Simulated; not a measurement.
# F2H3SSi2 radical: one molecule under many settings, part 2 of 2

Gaussian basis; the settings change from run to run. The steps go on from the part before.

**7. SVWN5/def2-SVP**

Set apart from the defaults: charge +1, multiplicity 1, a point charge of 2.00 e beside it.

Contents of in.yaml:

```yaml
crystal:
  periodic: [false, false, false]
  atoms:
    - {symbol: F, position_ang: [-0.107672, 1.909788, -0.126208]}
    - {symbol: Si, position_ang: [-0.173566, 0.899042, 1.093975]}
    - {symbol: F, position_ang: [1.284067, 0.875991, 1.713562]}
    - {symbol: S, position_ang: [-0.766806, -1.015214, 0.453521]}
    - {symbol: Si, position_ang: [0.511421, -1.223280, -1.259559]}
    - {symbol: H, position_ang: [-1.114650, 1.403722, 2.104070]}
    - {symbol: H, position_ang: [0.125853, -0.274566, -2.338793]}
    - {symbol: H, position_ang: [0.333552, -2.632584, -1.696466]}
basis:
  gaussian: {orbitals: def2-SVP, point_charges: [{charge: 2.00, position_ang: [4.137, -0.819, 0.795]}]}
total_charge: 1
hamiltonian: {xc: {name: SVWN5}}
output: {forces: true}
```

Started as:

```bash
$ dft run in.yaml --threads 4 --pin off --events-out ev --progress --plain --max-ram 10444MiB
```

The log of the run, cut to the lines that bear on the results:

```text
Functional definition: SVWN5
  name "SVWN5"
  cite "Dirac, Proc. Camb. Phil. Soc. 26, 376 (1930) doi:10.1017/S0305004100016108"
  cite "Slater, Phys. Rev. 81, 385 (1951) doi:10.1103/PhysRev.81.385"
  cite "Vosko, Wilk & Nusair, Can. J. Phys. 58, 1200 (1980) doi:10.1139/p80-159"
[...]
1067 factors; their error is unknown
[...]
mean field -31914.50049881 eV, -1172.8362609060 hartree, gradient 6.8e-5 eV, S^2 0.000000; 1 other end points of the search recorded, 0 dependent functions left out
[...]
reference -31914.50053112 eV, -1172.8362620931 hartree; 32, 32 occupied and 65, 65 virtual orbitals, 1067 factors
Total energy: -31914.50053112 eV, -1172.8362620931 hartree
Atom 0 at    -0.107672     1.909788    -0.126208 Å, force     0.358646    -0.370797    -0.646606 eV/Å
Atom 1 at    -0.173566     0.899042     1.093975 Å, force    -2.077898     3.026683     0.820730 eV/Å
Atom 2 at     1.284067     0.875991     1.713562 Å, force     1.746988    -0.987446    -0.011283 eV/Å
Atom 3 at    -0.766806    -1.015214     0.453521 Å, force     1.370465    -1.550590    -0.972417 eV/Å
Atom 4 at     0.511421    -1.223280    -1.259559 Å, force    -3.359945    -0.477603     0.140607 eV/Å
Atom 5 at    -1.114650     1.403722     2.104070 Å, force    -0.246299    -0.209332     0.216461 eV/Å
Atom 6 at     0.125853    -0.274566    -2.338793 Å, force     0.713301     0.994489    -0.210418 eV/Å
Atom 7 at     0.333552    -2.632584    -1.696466 Å, force     0.640689    -0.617412     0.071178 eV/Å
Dipole moment:    -0.607269    -0.804273    -0.868867 e Å
```

Run time: 0.7 s. Hardware: 4 threads of Arm Neoverse V1, shared host.

Largest force 3.762 eV/Å.

**8. r2SCAN0/x2c-TZVPPall**

This run has atoms shaken by 0.03 Å, finite nuclei, D3(BJ) with three-body dispersion, high accuracy.

Contents of in.yaml:

```yaml
crystal:
  periodic: [false, false, false]
  atoms:
    - {symbol: F, position_ang: [-0.115894, 1.874376, -0.146999]}
    - {symbol: Si, position_ang: [-0.097173, 0.924432, 1.071090]}
    - {symbol: F, position_ang: [1.300019, 0.910608, 1.765744]}
    - {symbol: S, position_ang: [-0.745067, -1.034333, 0.449759]}
    - {symbol: Si, position_ang: [0.518204, -1.208898, -1.249694]}
    - {symbol: H, position_ang: [-1.097957, 1.385605, 2.060069]}
    - {symbol: H, position_ang: [0.158181, -0.278912, -2.390441]}
    - {symbol: H, position_ang: [0.273924, -2.641230, -1.731291]}
basis:
  gaussian: {orbitals: x2c-TZVPPall, nuclear_model: gaussian}
magnetization: {spin_polarized: true, initial_magnetization: 1}
hamiltonian: {xc: {name: r2SCAN0}, dispersion: d3bjatm}
accuracy: high
```

Launched as before.

The log of the run, cut to the lines that bear on the results:

```text
Functional definition: r2SCAN0
  name "r2SCAN0"
  cite "Bursch, Neugebauer, Ehlert & Grimme, J. Chem. Phys. 156, 134105 (2022) doi:10.1063/5.0086040"
  cite "Furness, Kaplan, Ning, Perdew & Sun, J. Phys. Chem. Lett. 11, 8208 (2020) doi:10.1021/acs.jpclett.0c02405"
  cite "Furness, Kaplan, Ning, Perdew & Sun, J. Phys. Chem. Lett. 11, 9248 (2020) doi:10.1021/acs.jpclett.0c03077"
  parent r2scan
[...]
3885 factors; integrals over basis functions are off by at most 3.3e-8 eV
[...]
mean field -32142.27336205 eV, -1181.2067592401 hartree, gradient 6.6e-8 eV, S^2 0.754828; 0 other end points of the search recorded, 0 dependent functions left out
reference -32142.27336432 eV, -1181.2067593234 hartree; 33, 32 occupied and 197, 198 virtual orbitals, 3885 factors
Total energy: -32142.34776271 eV, -1181.2094934137 hartree
Relativity: scalar
```

Run time: 31 s. Hardware: 4 threads of Arm Neoverse V1, shared host; peak memory 1.9 GiB.

⟨S²⟩ 0.755.

**9. CAM-B3LYP/def2-SVPD**

Options: atoms shaken by 0.15 Å, D3(BJ) with three-body dispersion.

Contents of in.yaml:

```yaml
crystal:
  periodic: [false, false, false]
  atoms:
    - {symbol: F, position_ang: [-0.051062, 1.644851, -0.186980]}
    - {symbol: Si, position_ang: [-0.411488, 0.789350, 0.890508]}
    - {symbol: F, position_ang: [1.421622, 0.723584, 1.260241]}
    - {symbol: S, position_ang: [-1.048241, -1.002925, 0.747782]}
    - {symbol: Si, position_ang: [0.620350, -1.352752, -1.227471]}
    - {symbol: H, position_ang: [-1.232150, 1.476711, 2.128768]}
    - {symbol: H, position_ang: [0.064199, -0.179249, -2.434605]}
    - {symbol: H, position_ang: [0.497550, -2.801518, -1.734680]}
basis:
  gaussian: {orbitals: def2-SVPD}
magnetization: {spin_polarized: true, initial_magnetization: 1}
hamiltonian: {xc: {name: CAM-B3LYP}, dispersion: d3bjatm}
output: {forces: true}
```

Same command.

The log of the run, cut to the lines that bear on the results:

```text
Functional definition: CAM-B3LYP
  name "CAM-B3LYP"
  cite "Yanai, Tew & Handy, Chem. Phys. Lett. 393, 51 (2004) doi:10.1016/j.cplett.2004.06.011"
  cite "Iikura, Tsuneda, Yanai & Hirao, J. Chem. Phys. 115, 3540 (2001) doi:10.1063/1.1383587"
  cite "Becke, Phys. Rev. A 38, 3098 (1988) doi:10.1103/PhysRevA.38.3098"
  cite "Lee, Yang & Parr, Phys. Rev. B 37, 785 (1988) doi:10.1103/PhysRevB.37.785"
  cite "Vosko, Wilk & Nusair, Can. J. Phys. 58, 1200 (1980) doi:10.1139/p80-159"
[...]
  # Exact exchange under (alpha + beta erf(omega r))/r, Becke's under what is left of 1/r.
[...]
1385 factors; integrals over basis functions are off by at most 1.2e-3 eV
543 factors; integrals over basis functions are off by at most 2.1e-5 eV
[...]
mean field -32060.07976212 eV, -1178.1862001554 hartree, gradient 4.0e-5 eV, S^2 0.753899; 0 other end points of the search recorded, 0 dependent functions left out
[...]
reference -32060.07990975 eV, -1178.1862055806 hartree; 33, 32 occupied and 112, 113 virtual orbitals, 1385 factors
Total energy: -32060.29075325 eV, -1178.1939539362 hartree
Atom 0 at    -0.051062     1.644851    -0.186980 Å, force     1.271494     7.154555    -9.350565 eV/Å
Atom 1 at    -0.411488     0.789350     0.890508 Å, force     1.981349    -1.733195    11.817321 eV/Å
Atom 2 at     1.421622     0.723584     1.260241 Å, force    -2.961406    -0.410617     0.260303 eV/Å
Atom 3 at    -1.048241    -1.002925     0.747782 Å, force    -0.264227    -4.625313    -2.532030 eV/Å
Atom 4 at     0.620350    -1.352752    -1.227471 Å, force    -1.940914     1.410353    -0.551200 eV/Å
Atom 5 at    -1.232150     1.476711     2.128768 Å, force     1.214060    -0.590065    -1.777402 eV/Å
Atom 6 at     0.064199    -0.179249    -2.434605 Å, force     0.837966    -1.889099     1.811374 eV/Å
Atom 7 at     0.497550    -2.801518    -1.734680 Å, force    -0.138322     0.683382     0.322199 eV/Å
Dipole moment:    -0.281845    -0.435477    -0.589920 e Å
```

It took 5.5 s on 4 threads of Arm Neoverse V1, shared host; peak memory 0.7 GiB.

Largest force 12.107 eV/Å, dipole 3.77 D, ⟨S²⟩ 0.754.

**10. PBEsol/cc-pVDZ**

This run has density fitting with def2-universal-jkfit, D3(BJ) with three-body dispersion, relativity set to none.

Contents of in.yaml:

```yaml
crystal:
  periodic: [false, false, false]
  atoms:
    - {symbol: F, position_ang: [-0.107672, 1.909788, -0.126208]}
    - {symbol: Si, position_ang: [-0.173566, 0.899042, 1.093975]}
    - {symbol: F, position_ang: [1.284067, 0.875991, 1.713562]}
    - {symbol: S, position_ang: [-0.766806, -1.015214, 0.453521]}
    - {symbol: Si, position_ang: [0.511421, -1.223280, -1.259559]}
    - {symbol: H, position_ang: [-1.114650, 1.403722, 2.104070]}
    - {symbol: H, position_ang: [0.125853, -0.274566, -2.338793]}
    - {symbol: H, position_ang: [0.333552, -2.632584, -1.696466]}
basis:
  gaussian: {orbitals: cc-pVDZ, fitting: {mean_field: def2-universal-jkfit}}
magnetization: {spin_polarized: true, initial_magnetization: 1}
hamiltonian: {xc: {name: PBEsol}, dispersion: d3bjatm, pseudopotentials: {relativity: none}}
output: {forces: true}
```

The command is unchanged.

The log of the run, cut to the lines that bear on the results:

```text
Functional definition: PBEsol
  name "PBEsol"
  cite "Perdew et al., Phys. Rev. Lett. 100, 136406 (2008) doi:10.1103/PhysRevLett.100.136406"
  cite "Perdew, Burke & Ernzerhof, Phys. Rev. Lett. 77, 3865 (1996) doi:10.1103/PhysRevLett.77.3865"
  parent pbesol
[...]
592 factors; integrals over basis functions are off by at most 3.5e-1 eV
[...]
mean field -31995.76562150 eV, -1175.8226990811 hartree, gradient 1.6e-5 eV, S^2 0.751773; 0 other end points of the search recorded, 0 dependent functions left out
[...]
reference -31995.76565928 eV, -1175.8227004698 hartree; 33, 32 occupied and 64, 65 virtual orbitals, 592 factors
Total energy: -31995.86366906 eV, -1175.8263022627 hartree
Atom 0 at    -0.107672     1.909788    -0.126208 Å, force     0.083411     1.386999    -1.740131 eV/Å
Atom 1 at    -0.173566     0.899042     1.093975 Å, force    -1.612397    -1.016892     0.634550 eV/Å
Atom 2 at     1.284067     0.875991     1.713562 Å, force     2.055109    -0.058911     0.883599 eV/Å
Atom 3 at    -0.766806    -1.015214     0.453521 Å, force    -0.424073    -0.476042     0.200149 eV/Å
Atom 4 at     0.511421    -1.223280    -1.259559 Å, force     0.448853     0.147452     0.134784 eV/Å
Atom 5 at    -1.114650     1.403722     2.104070 Å, force    -0.354967     0.151299     0.348708 eV/Å
Atom 6 at     0.125853    -0.274566    -2.338793 Å, force    -0.125397     0.314851    -0.341307 eV/Å
Atom 7 at     0.333552    -2.632584    -1.696466 Å, force    -0.070540    -0.448756    -0.120353 eV/Å
Dipole moment:    -0.107159    -0.081744    -0.055724 e Å
```

Run time: 1.4 s. Hardware: 4 threads of Arm Neoverse V1, shared host.

Largest force 2.238 eV/Å, dipole 0.70 D, ⟨S²⟩ 0.752.

**11. The runs in one table**

```csv
level,charge,multiplicity,geometry,functions,energy (eV),time
BCCD(T)/STO-3G,0,2,shaken,40,-31630.095,0.5 s
r2SCAN/def2-TZVP,0,2,relaxed,191,-32076.209,18 s
B2PLYP/def2-SVPD,1,1,scaled,145,-32041.048,8 s
r2SCANh/6-31G*,0,4,relaxed,93,-32064.059,8 s
B97M-V/def2-mTZVP,-1,1,relaxed,113,-32071.999,37 s
SVWN5/def2-SVP,1,1,"relaxed, point charge",97,-31914.501,0.7 s
r2SCAN0/x2c-TZVPPall,0,2,shaken,230,-32142.348,31 s
CAM-B3LYP/def2-SVPD,0,2,shaken,145,-32060.291,5.5 s
PBEsol/cc-pVDZ,0,2,relaxed,97,-31995.864,1.4 s
```

**12. Summary of results**

What follows sums up all 2 parts.

| quantity | value |
| --- | --- |
| runs | 9 |
| quickest | BCCD(T)/STO-3G, 0.5 s |
| slowest | B97M-V/def2-mTZVP, 37 s |
| spread of total energies, same state and geometry | 80.3 eV |
| dipole, same state and geometry | 0.70 to 0.78 D |

What this shows: Run time spans a factor of 73, from BCCD(T)/STO-3G to B97M-V/def2-mTZVP. The jobs differ in tasks and options as well as level. At the PBE0-D4/def2-TZVP geometry and in the same state, the sound runs without point charges leave forces up to 2.24 eV/Å (PBEsol/cc-pVDZ), against 12.1 eV/Å where the atoms were moved.
